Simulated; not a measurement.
# C4H9BrSi: a spread of methods and bases

How do the results and run time of C4H9BrSi respond when the settings are drawn wide?

Method: the settings change from run to run; program: unnamed code, Gaussian basis.

1 further run of the same task is left out (it didn't finish).

## 1. The relaxed structure

The structure was relaxed beforehand with PBE0-D4 in a triple-zeta def2 set.

SMILES `C=C[SiH](Br)CC`, 15 atoms, charge 0, spin multiplicity 1.

Atoms are counted from 1 here; the program's logs count them from 0.

Bond lengths: C1–C2 1.330 Å, C1–H7 1.086 Å, C1–H8 1.086 Å, C2–Si3 1.855 Å, C2–H9 1.089 Å, Si3–Br4 2.239 Å, Si3–C5 1.867 Å, Si3–H10 1.486 Å, C5–C6 1.528 Å, C5–H11 1.095 Å, C5–H12 1.095 Å, C6–H13 1.093 Å, C6–H14 1.093 Å, C6–H15 1.092 Å. Angles: C2–C1–H7 122.2°, C2–C1–H8 122.0°, H7–C1–H8 115.8°, C1–C2–Si3 123.4°, C1–C2–H9 118.4°, Si3–C2–H9 118.2°, C2–Si3–Br4 107.9°, C2–Si3–C5 113.2°, C2–Si3–H10 110.0°, Br4–Si3–C5 109.1°, Br4–Si3–H10 105.6°, C5–Si3–H10 110.7°, Si3–C5–C6 113.3°, Si3–C5–H11 108.7°, Si3–C5–H12 107.0°, C6–C5–H11 111.2°, C6–C5–H12 110.5°, H11–C5–H12 105.8° and more.

## 2. wB97/aug-pcseg-2

Contents of in.yaml:

```yaml
crystal:
  periodic: [false, false, false]
  atoms:
    - {symbol: C, position_ang: [-1.426200, -1.406200, 0.913720]}
    - {symbol: C, position_ang: [-1.470687, -1.070041, -0.372417]}
    - {symbol: Si, position_ang: [-0.540670, 0.367370, -1.085235]}
    - {symbol: Br, position_ang: [-2.037058, 1.909990, -1.712887]}
    - {symbol: C, position_ang: [0.660057, 1.137543, 0.118536]}
    - {symbol: C, position_ang: [1.872964, 0.256006, 0.410953]}
    - {symbol: H, position_ang: [-1.985782, -2.248376, 1.310905]}
    - {symbol: H, position_ang: [-0.831437, -0.851628, 1.634062]}
    - {symbol: H, position_ang: [-2.092420, -1.663186, -1.040958]}
    - {symbol: H, position_ang: [0.155859, -0.044381, -2.331533]}
    - {symbol: H, position_ang: [0.121820, 1.388047, 1.038743]}
    - {symbol: H, position_ang: [0.975380, 2.093571, -0.311521]}
    - {symbol: H, position_ang: [2.563047, 0.749128, 1.099794]}
    - {symbol: H, position_ang: [2.428743, 0.028917, -0.502269]}
    - {symbol: H, position_ang: [1.584483, -0.697358, 0.859409]}
basis:
  gaussian: {orbitals: aug-pcseg-2}
hamiltonian: {xc: {name: wB97}}
```

Command:

```sh
dft run in.yaml --threads 2 --pin off --events-out ev --progress --plain --max-ram 32768MiB --backend cuda --devices 0, --max-vram 18GiB
```

What it wrote:

```text
Functional definition: wB97
  name "wB97"
  cite "Chai & Head-Gordon, J. Chem. Phys. 128, 084106 (2008) doi:10.1063/1.2834918"
  cite "Becke, J. Chem. Phys. 107, 8554 (1997) doi:10.1063/1.475007"
  parameter omega = 0.4/bohr
  parameter cx1 = 1.13116
  parameter cx2 = -2.74915
  parameter cx3 = 12.0900
  parameter cx4 = -5.71642
  parameter css1 = -2.55352
  parameter css2 = 11.8926
  parameter css3 = -26.9452
  parameter css4 = 17.0927
  parameter cos1 = 3.99051
  parameter cos2 = -17.0066
  parameter cos3 = 1.07292
  parameter cos4 = 8.88211
  # The coefficients of nought are those of the uniform gas.
  exchange = spin_sum(e_x_unif_sr(omega)*poly(b97_u_x, 1, cx1, cx2, cx3, cx4)) + exact_x_lr(omega)
  correlation = spin_sum(e_c_pw_same_spin*poly(b97_u_same, 1, css1, css2, css3, css4))
      + integral(e_c_pw_opposite_spin*poly(b97_u_opposite, 1, cos1, cos2, cos3, cos4))
2123 factors; their error is unknown
1162 factors; integrals over basis functions are off by at most 4.0e-5 eV
mean field evaluation 1: about -82220.2836 eV, gradient 5.1e1 eV
mean field evaluation 2: about -82223.6393 eV, gradient 3.5e1 eV
mean field evaluation 4: about -82226.4930 eV, gradient 1.2e0 eV
mean field evaluation 8: about -82226.4001 eV, gradient 5.1e-1 eV
mean field evaluation 16: about -82226.4004 eV, gradient 4.6e-5 eV
mean field -82226.40040446 eV, -3021.7644798081 hartree, gradient 4.6e-5 eV, S^2 0.000000; 0 other end points of the search recorded, 0 dependent functions left out
reference -82226.40038254 eV, -3021.7644790023 hartree; 41, 41 occupied and 459, 459 virtual orbitals, 2123 factors
Total energy: -82226.40038254 eV, -3021.7644790023 hartree
```

It took 12 s on 1 × H100 (card shared with other runs) with 2 threads of AMD EPYC 7R13, shared host; peak host memory 1.2 GiB.

## 3. HF/STO-3G

Set apart from the defaults: charge +1, multiplicity 2, restricted open-shell orbitals, a grid of angular degree 11, finite nuclei, the search for lower states set to light.

Changes to in.yaml since step 2:

```diff
@@ -19,3 +19,7 @@
 basis:
-  gaussian: {orbitals: aug-pcseg-2}
-hamiltonian: {xc: {name: wB97}}
+  gaussian: {orbitals: STO-3G, final_grid: {core_spheres: 5, valence_spheres: 4, degree: 11}, nuclear_model: gaussian}
+total_charge: 1
+magnetization: {spin_polarized: false, initial_magnetization: 1}
+hamiltonian: {xc: {name: HF}}
+scf: {lower_state_search: light}
+output: {forces: true}
```

Command:

```sh
dft run in.yaml --threads 2 --pin off --events-out ev --progress --plain --max-ram 32768MiB --backend cpu
```

What it wrote (excerpt; [...] marks lines left out):

```text
Functional definition: HF
  name "HF"
  cite "Fock, Z. Phys. 61, 126 (1930) doi:10.1007/BF01340294"
  parent pbe
[...]
682 factors; integrals over basis functions are off by at most 4.6e-5 eV
[...]
mean field -81223.33344294 eV, -2984.9024488753 hartree, gradient 2.9e-8 eV, S^2 0.750000; 2 other end points of the search recorded, 0 dependent functions left out
[...]
reference -81223.33344294 eV, -2984.9024488753 hartree; 41, 40 occupied and 15, 16 virtual orbitals, 682 factors
Total energy: -81223.33344294 eV, -2984.9024488753 hartree
Atom 0 at    -1.426200    -1.406200     0.913720 Å, force     0.121164     0.656316    -1.301531 eV/Å
Atom 1 at    -1.470687    -1.070041    -0.372417 Å, force    -0.809728     0.004611     0.887643 eV/Å
Atom 2 at    -0.540670     0.367370    -1.085235 Å, force     3.518705    -3.984668     0.096389 eV/Å
[...]
Atom 5 at     1.872964     0.256006     0.410953 Å, force     0.769578    -0.812099    -0.027597 eV/Å
Atom 6 at    -1.985782    -2.248376     1.310905 Å, force     0.114954    -0.095583    -0.059557 eV/Å
Atom 7 at    -0.831437    -0.851628     1.634062 Å, force    -0.119704    -0.074227     0.107173 eV/Å
Atom 8 at    -2.092420    -1.663186    -1.040958 Å, force     0.252209     0.187896     0.095842 eV/Å
Atom 9 at     0.155859    -0.044381    -2.331533 Å, force    -1.120531     0.877199     0.958061 eV/Å
Atom 10 at     0.121820     1.388047     1.038743 Å, force     0.357195    -0.172487    -0.226365 eV/Å
Atom 11 at     0.975380     2.093571    -0.311521 Å, force     0.185242    -0.324756     0.289322 eV/Å
Atom 12 at     2.563047     0.749128     1.099794 Å, force    -0.309800     0.019058    -0.168212 eV/Å
Atom 13 at     2.428743     0.028917    -0.502269 Å, force    -0.149054     0.123537     0.198938 eV/Å
Atom 14 at     1.584483    -0.697358     0.859409 Å, force     0.008373     0.276329    -0.071233 eV/Å
Dipole moment:    -0.215312     0.144667    -0.221560 e Å
```

Wall time 5 s (2 threads of AMD EPYC 7R13, shared host).

Largest force 5.317 eV/Å.

## 4. PBE0-DH/def2-TZVPD

Options: charge +1, multiplicity 2, high accuracy.

Changes to in.yaml since step 3:

```diff
@@ -19,7 +19,7 @@
 basis:
-  gaussian: {orbitals: STO-3G, final_grid: {core_spheres: 5, valence_spheres: 4, degree: 11}, nuclear_model: gaussian}
+  gaussian: {orbitals: def2-TZVPD}
 total_charge: 1
-magnetization: {spin_polarized: false, initial_magnetization: 1}
-hamiltonian: {xc: {name: HF}}
-scf: {lower_state_search: light}
+magnetization: {spin_polarized: true, initial_magnetization: 1}
+hamiltonian: {xc: {name: PBE0-DH}}
+accuracy: high
 output: {forces: true}
```

Command:

```sh
dft run in.yaml --threads 2 --pin off --events-out ev --progress --plain --max-ram 32768MiB --backend cuda --devices 0, --max-vram 18GiB
```

What it wrote (excerpt; [...] marks lines left out):

```text
Functional definition: PBE0-DH
  name "PBE0-DH"
  cite "Brémond & Adamo, J. Chem. Phys. 135, 024106 (2011) doi:10.1063/1.3604569"
  cite "Perdew, Burke & Ernzerhof, Phys. Rev. Lett. 77, 3865 (1996) doi:10.1103/PhysRevLett.77.3865"
[...]
5340 factors; integrals over basis functions are off by at most 7.1e-9 eV
[...]
mean field -82188.17621656 eV, -3020.3597668119 hartree, gradient 3.0e-8 eV, S^2 0.771117; 8 other end points of the search recorded, 0 dependent functions left out
18 core orbitals not correlated: weight in the atoms' cores, before any rotation towards them, 1.000 or more for the frozen orbitals, at most 0.000 for the correlated occupied ones
reference -82188.17621973 eV, -3020.3597669284 hartree; 23, 22 occupied and 288, 289 virtual orbitals, 5340 factors
second order -34.16104892 eV of doubles, -0.00000000 eV of singles
[...]
Atom 5 at     1.872964     0.256006     0.410953 Å, force    -0.261401    -0.427807    -0.502493 eV/Å
Atom 6 at    -1.985782    -2.248376     1.310905 Å, force     0.427753    -0.265062    -0.188940 eV/Å
Atom 7 at    -0.831437    -0.851628     1.634062 Å, force    -0.354598     0.131526     0.026643 eV/Å
Atom 8 at    -2.092420    -1.663186    -1.040958 Å, force    -0.256060     0.426955     0.003232 eV/Å
Atom 9 at     0.155859    -0.044381    -2.331533 Å, force    -0.237170     0.146898     0.125634 eV/Å
Atom 10 at     0.121820     1.388047     1.038743 Å, force     0.003907    -0.009180    -0.100111 eV/Å
Atom 11 at     0.975380     2.093571    -0.311521 Å, force    -0.065698    -0.111090    -0.049655 eV/Å
Atom 12 at     2.563047     0.749128     1.099794 Å, force    -0.203256     0.085626    -0.003481 eV/Å
Atom 13 at     2.428743     0.028917    -0.502269 Å, force    -0.039819     0.060647     0.132361 eV/Å
Atom 14 at     1.584483    -0.697358     0.859409 Å, force     0.090026     0.080094     0.039738 eV/Å
Dipole moment:     0.109929    -0.492448     0.443079 e Å
```

Wall time 37 s (1 × H100 (card shared with other runs) with 2 threads of AMD EPYC 7R13, shared host); peak host memory 4.9 GiB.

Largest force 1.699 eV/Å, ⟨S²⟩ 0.771.

## 5. r2SCAN50/cc-pVTZ

Options: atoms shaken by 0.08 Å.

Contents of in.yaml:

```yaml
crystal:
  periodic: [false, false, false]
  atoms:
    - {symbol: C, position_ang: [-1.466270, -1.463999, 0.918996]}
    - {symbol: C, position_ang: [-1.440102, -1.053149, -0.392142]}
    - {symbol: Si, position_ang: [-0.510808, 0.384039, -1.137503]}
    - {symbol: Br, position_ang: [-2.047926, 1.795903, -1.698724]}
    - {symbol: C, position_ang: [0.704663, 1.154121, 0.185254]}
    - {symbol: C, position_ang: [1.721102, 0.334547, 0.403405]}
    - {symbol: H, position_ang: [-1.963491, -2.257731, 1.327829]}
    - {symbol: H, position_ang: [-0.807142, -0.735802, 1.709196]}
    - {symbol: H, position_ang: [-2.061166, -1.584583, -1.176623]}
    - {symbol: H, position_ang: [0.170626, -0.062117, -2.187250]}
    - {symbol: H, position_ang: [0.162960, 1.482667, 1.068531]}
    - {symbol: H, position_ang: [0.854330, 2.064898, -0.325877]}
    - {symbol: H, position_ang: [2.558012, 0.725961, 1.213519]}
    - {symbol: H, position_ang: [2.353442, -0.013845, -0.496918]}
    - {symbol: H, position_ang: [1.619929, -0.810996, 0.868770]}
basis:
  gaussian: {orbitals: cc-pVTZ}
hamiltonian: {xc: {name: r2SCAN50}}
```

The command is unchanged.

What it wrote (excerpt; [...] marks lines left out):

```text
Functional definition: r2SCAN50
  name "r2SCAN50"
  cite "Bursch, Neugebauer, Ehlert & Grimme, J. Chem. Phys. 156, 134105 (2022) doi:10.1063/5.0086040"
  cite "Furness, Kaplan, Ning, Perdew & Sun, J. Phys. Chem. Lett. 11, 8208 (2020) doi:10.1021/acs.jpclett.0c02405"
  cite "Furness, Kaplan, Ning, Perdew & Sun, J. Phys. Chem. Lett. 11, 9248 (2020) doi:10.1021/acs.jpclett.0c03077"
  parent r2scan
[...]
2075 factors; their error is unknown
[...]
mean field -82215.77189703 eV, -3021.3738893640 hartree, gradient 6.8e-5 eV, S^2 0.000000; 0 other end points of the search recorded, 0 dependent functions left out
reference -82215.77190507 eV, -3021.3738896595 hartree; 41, 41 occupied and 282, 282 virtual orbitals, 2075 factors
Total energy: -82215.77190507 eV, -3021.3738896595 hartree
```

It took 16 s on 1 × H100 (card shared with other runs) with 2 threads of AMD EPYC 7R13, shared host; peak host memory 0.88 GiB.

## 6. PBE0/aug-cc-pVDZ

This run has unrestricted orbitals.

Contents of in.yaml:

```yaml
crystal:
  periodic: [false, false, false]
  atoms:
    - {symbol: C, position_ang: [-1.426200, -1.406200, 0.913720]}
    - {symbol: C, position_ang: [-1.470687, -1.070041, -0.372417]}
    - {symbol: Si, position_ang: [-0.540670, 0.367370, -1.085235]}
    - {symbol: Br, position_ang: [-2.037058, 1.909990, -1.712887]}
    - {symbol: C, position_ang: [0.660057, 1.137543, 0.118536]}
    - {symbol: C, position_ang: [1.872964, 0.256006, 0.410953]}
    - {symbol: H, position_ang: [-1.985782, -2.248376, 1.310905]}
    - {symbol: H, position_ang: [-0.831437, -0.851628, 1.634062]}
    - {symbol: H, position_ang: [-2.092420, -1.663186, -1.040958]}
    - {symbol: H, position_ang: [0.155859, -0.044381, -2.331533]}
    - {symbol: H, position_ang: [0.121820, 1.388047, 1.038743]}
    - {symbol: H, position_ang: [0.975380, 2.093571, -0.311521]}
    - {symbol: H, position_ang: [2.563047, 0.749128, 1.099794]}
    - {symbol: H, position_ang: [2.428743, 0.028917, -0.502269]}
    - {symbol: H, position_ang: [1.584483, -0.697358, 0.859409]}
basis:
  gaussian: {orbitals: aug-cc-pVDZ}
magnetization: {spin_polarized: true, initial_magnetization: 0}
hamiltonian: {xc: {name: PBE0}}
output: {forces: true}
```

Command:

```sh
dft run in.yaml --threads 2 --pin off --events-out ev --progress --plain --max-ram 32768MiB --backend cpu
```

What it wrote (excerpt; [...] marks lines left out):

```text
Functional definition: PBE0
  name "PBE0"
  cite "Adamo & Barone, J. Chem. Phys. 110, 6158 (1999) doi:10.1063/1.478522"
  cite "Perdew, Burke & Ernzerhof, Phys. Rev. Lett. 77, 3865 (1996) doi:10.1103/PhysRevLett.77.3865"
  parent pbe
[...]
2380 factors; integrals over basis functions are off by at most 7.7e-4 eV
[...]
mean field -82202.84913407 eV, -3020.8989865846 hartree, gradient 4.2e-5 eV, S^2 0.000000; 0 other end points of the search recorded, 0 dependent functions left out
[...]
reference -82202.84921888 eV, -3020.8989897015 hartree; 41, 41 occupied and 195, 195 virtual orbitals, 2380 factors
Total energy: -82202.84921888 eV, -3020.8989897015 hartree
Atom 0 at    -1.426200    -1.406200     0.913720 Å, force     0.013094    -0.080962     0.326621 eV/Å
Atom 1 at    -1.470687    -1.070041    -0.372417 Å, force    -0.064749     0.001599    -0.294756 eV/Å
[...]
Atom 5 at     1.872964     0.256006     0.410953 Å, force    -0.083370     0.064637    -0.020793 eV/Å
Atom 6 at    -1.985782    -2.248376     1.310905 Å, force    -0.120706    -0.185208     0.086701 eV/Å
Atom 7 at    -0.831437    -0.851628     1.634062 Å, force     0.119803     0.110702     0.163465 eV/Å
Atom 8 at    -2.092420    -1.663186    -1.040958 Å, force    -0.133636    -0.114691    -0.149719 eV/Å
Atom 9 at     0.155859    -0.044381    -2.331533 Å, force     0.086177    -0.048384    -0.190030 eV/Å
Atom 10 at     0.121820     1.388047     1.038743 Å, force    -0.093265     0.046052     0.175665 eV/Å
Atom 11 at     0.975380     2.093571    -0.311521 Å, force     0.062461     0.168047    -0.070166 eV/Å
Atom 12 at     2.563047     0.749128     1.099794 Å, force     0.126269     0.097781     0.130510 eV/Å
Atom 13 at     2.428743     0.028917    -0.502269 Å, force     0.112298    -0.039495    -0.175021 eV/Å
Atom 14 at     1.584483    -0.697358     0.859409 Å, force    -0.049891    -0.183257     0.092408 eV/Å
Dipole moment:     0.287092    -0.289643     0.316022 e Å
```

Wall time 35 s (2 threads of AMD EPYC 7R13, shared host); peak memory 1.3 GiB.

Largest force 0.368 eV/Å, dipole 2.48 D, ⟨S²⟩ 0.000.

## 7. PBE0/def2-TZVP

This run has unrestricted orbitals, finite nuclei, D4 dispersion, high accuracy.

Changes to in.yaml since step 6:

```diff
@@ -19,5 +19,6 @@
 basis:
-  gaussian: {orbitals: aug-cc-pVDZ}
+  gaussian: {orbitals: def2-TZVP, nuclear_model: gaussian}
 magnetization: {spin_polarized: true, initial_magnetization: 0}
-hamiltonian: {xc: {name: PBE0}}
+hamiltonian: {xc: {name: PBE0}, dispersion: d4}
+accuracy: high
 output: {forces: true}
```

Launched as before.

What it wrote (excerpt; [...] marks lines left out):

```text
Functional definition: PBE0
  name "PBE0"
  cite "Adamo & Barone, J. Chem. Phys. 110, 6158 (1999) doi:10.1063/1.478522"
  cite "Perdew, Burke & Ernzerhof, Phys. Rev. Lett. 77, 3865 (1996) doi:10.1103/PhysRevLett.77.3865"
  parent pbe
[...]
4759 factors; integrals over basis functions are off by at most 6.0e-8 eV
[...]
mean field -82204.67362166 eV, -3020.9660352670 hartree, gradient 4.2e-8 eV, S^2 0.000000; 0 other end points of the search recorded, 0 dependent functions left out
[...]
reference -82204.67362494 eV, -3020.9660353875 hartree; 41, 41 occupied and 222, 222 virtual orbitals, 4759 factors
Total energy: -82205.00946759 eV, -3020.9783773772 hartree
Atom 0 at    -1.426200    -1.406200     0.913720 Å, force    -0.002012     0.002660    -0.000417 eV/Å
Atom 1 at    -1.470687    -1.070041    -0.372417 Å, force    -0.000086     0.000476     0.000012 eV/Å
[...]
Atom 5 at     1.872964     0.256006     0.410953 Å, force     0.000121    -0.000228    -0.000027 eV/Å
Atom 6 at    -1.985782    -2.248376     1.310905 Å, force     0.001003    -0.000680    -0.000006 eV/Å
Atom 7 at    -0.831437    -0.851628     1.634062 Å, force     0.000312    -0.001124     0.000057 eV/Å
Atom 8 at    -2.092420    -1.663186    -1.040958 Å, force     0.000276    -0.000119     0.000214 eV/Å
Atom 9 at     0.155859    -0.044381    -2.331533 Å, force    -0.000073     0.000155    -0.000145 eV/Å
Atom 10 at     0.121820     1.388047     1.038743 Å, force    -0.000151     0.000058     0.000301 eV/Å
Atom 11 at     0.975380     2.093571    -0.311521 Å, force     0.000154     0.000249    -0.000299 eV/Å
Atom 12 at     2.563047     0.749128     1.099794 Å, force    -0.000433     0.000315    -0.000011 eV/Å
Atom 13 at     2.428743     0.028917    -0.502269 Å, force    -0.000133     0.000169    -0.000062 eV/Å
Atom 14 at     1.584483    -0.697358     0.859409 Å, force     0.000320    -0.000174    -0.000024 eV/Å
Dipole moment:     0.267957    -0.279423     0.311134 e Å
```

Run time: 78 s. Hardware: 2 threads of AMD EPYC 7R13, shared host; peak memory 2.7 GiB.

Largest force 0.003 eV/Å, dipole 2.39 D, ⟨S²⟩ 0.000.

## 8. r2SCAN0/aug-pcseg-2

This run has charge +1, multiplicity 2, high accuracy.

Changes to in.yaml since step 7:

```diff
@@ -19,5 +19,6 @@
 basis:
-  gaussian: {orbitals: def2-TZVP, nuclear_model: gaussian}
-magnetization: {spin_polarized: true, initial_magnetization: 0}
-hamiltonian: {xc: {name: PBE0}, dispersion: d4}
+  gaussian: {orbitals: aug-pcseg-2}
+total_charge: 1
+magnetization: {spin_polarized: true, initial_magnetization: 1}
+hamiltonian: {xc: {name: r2SCAN0}}
 accuracy: high
```

Command:

```sh
dft run in.yaml --threads 2 --pin off --events-out ev --progress --plain --max-ram 32768MiB --backend cuda --devices 0, --max-vram 18GiB
```

What it wrote (excerpt; [...] marks lines left out):

```text
Functional definition: r2SCAN0
  name "r2SCAN0"
  cite "Bursch, Neugebauer, Ehlert & Grimme, J. Chem. Phys. 156, 134105 (2022) doi:10.1063/5.0086040"
  cite "Furness, Kaplan, Ning, Perdew & Sun, J. Phys. Chem. Lett. 11, 8208 (2020) doi:10.1021/acs.jpclett.0c02405"
  cite "Furness, Kaplan, Ning, Perdew & Sun, J. Phys. Chem. Lett. 11, 9248 (2020) doi:10.1021/acs.jpclett.0c03077"
  parent r2scan
[...]
7281 factors; integrals over basis functions are off by at most 4.5e-9 eV
[...]
mean field -82208.78585616 eV, -3021.1171570973 hartree, gradient 4.3e-8 eV, S^2 0.763221; 4 other end points of the search recorded, 0 dependent functions left out
[...]
reference -82208.78586141 eV, -3021.1171572903 hartree; 41, 40 occupied and 459, 460 virtual orbitals, 7281 factors
Total energy: -82208.78586141 eV, -3021.1171572903 hartree
[...]
Atom 5 at     1.872964     0.256006     0.410953 Å, force    -0.331500    -0.525291    -0.624432 eV/Å
Atom 6 at    -1.985782    -2.248376     1.310905 Å, force     0.383437    -0.112084    -0.166897 eV/Å
Atom 7 at    -0.831437    -0.851628     1.634062 Å, force    -0.342196     0.054661    -0.045545 eV/Å
Atom 8 at    -2.092420    -1.663186    -1.040958 Å, force    -0.195879     0.413683     0.052735 eV/Å
Atom 9 at     0.155859    -0.044381    -2.331533 Å, force    -0.137304     0.077474     0.200823 eV/Å
Atom 10 at     0.121820     1.388047     1.038743 Å, force    -0.026129    -0.055906    -0.186244 eV/Å
Atom 11 at     0.975380     2.093571    -0.311521 Å, force    -0.146660    -0.200946    -0.084933 eV/Å
Atom 12 at     2.563047     0.749128     1.099794 Å, force    -0.227614     0.085584    -0.003156 eV/Å
Atom 13 at     2.428743     0.028917    -0.502269 Å, force    -0.066458     0.089258     0.219222 eV/Å
Atom 14 at     1.584483    -0.697358     0.859409 Å, force     0.126820     0.138908     0.041020 eV/Å
Dipole moment:     0.267208    -0.708373     0.607838 e Å
```

It took 38 s on 1 × H100 (card shared with other runs) with 2 threads of AMD EPYC 7R13, shared host; peak host memory 2.1 GiB.

Largest force 1.521 eV/Å, ⟨S²⟩ 0.763.

(Part 1 of 2 ends here.)
